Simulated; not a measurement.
# TaRu: the cost of one run

Computed with an electronic-structure code (DFT PBE, scalar-relativistic, plane waves, PAW, unless a step's input says otherwise).

## 1. The structure to begin with

The structure is cubic, space group Pm-3m (No. 221). The conventional cell has a = 3.187 Å, b = 3.187 Å, c = 3.187 Å, α = 90.00°, β = 90.00°, γ = 90.00°. Ta (site symmetry m-3m) is surrounded by 8 Ru at 2.76 Å. Ru (site symmetry m-3m) has 8 Ta at 2.76 Å as nearest neighbours.

Coordinates:

```
Ta Ru
1.0
     3.18700    0.00000    0.00000
     0.00000    3.18700    0.00000
     0.00000    0.00000    3.18700
Ta Ru
1 1
Direct
  0.50000 0.50000 0.50000
  0.00000 0.00000 0.00000
```

The structure comes from the Crystallography Open Database.

## 2. Probe: one point at the start

input.yaml reads:

```yaml
crystal:
  lattice:
    - [3.187, 0.0, 0.0]
    - [0.0, 3.187, 0.0]
    - [0.0, 0.0, 3.187]
  atoms:
    - { symbol: Ta, position: [0.5, 0.5, 0.5] }
    - { symbol: Ru, position: [0.0, 0.0, 0.0] }
basis:
  ecutwfc: 420
kpoints:
  mp_grid: { grid: [6, 6, 6] }
hamiltonian:
  xc: pbe
scf:
  occupations: { method: gaussian, width: 0.1 }
output:
  forces: true
  stress: true
  eigenvalues: true
```

Started as:

```sh
> dft run input.yaml --threads 1 --pin off --max-ram 2560MiB --backend cpu --events-out ev --progress --plain --runs-dir out
```

**Question.** How long does this run take on 1 thread of Intel Xeon Platinum 8375C at 2.90GHz (Ice Lake), shared host, and how much memory does it need?

About 1 s, with a peak of 0.36 GiB.
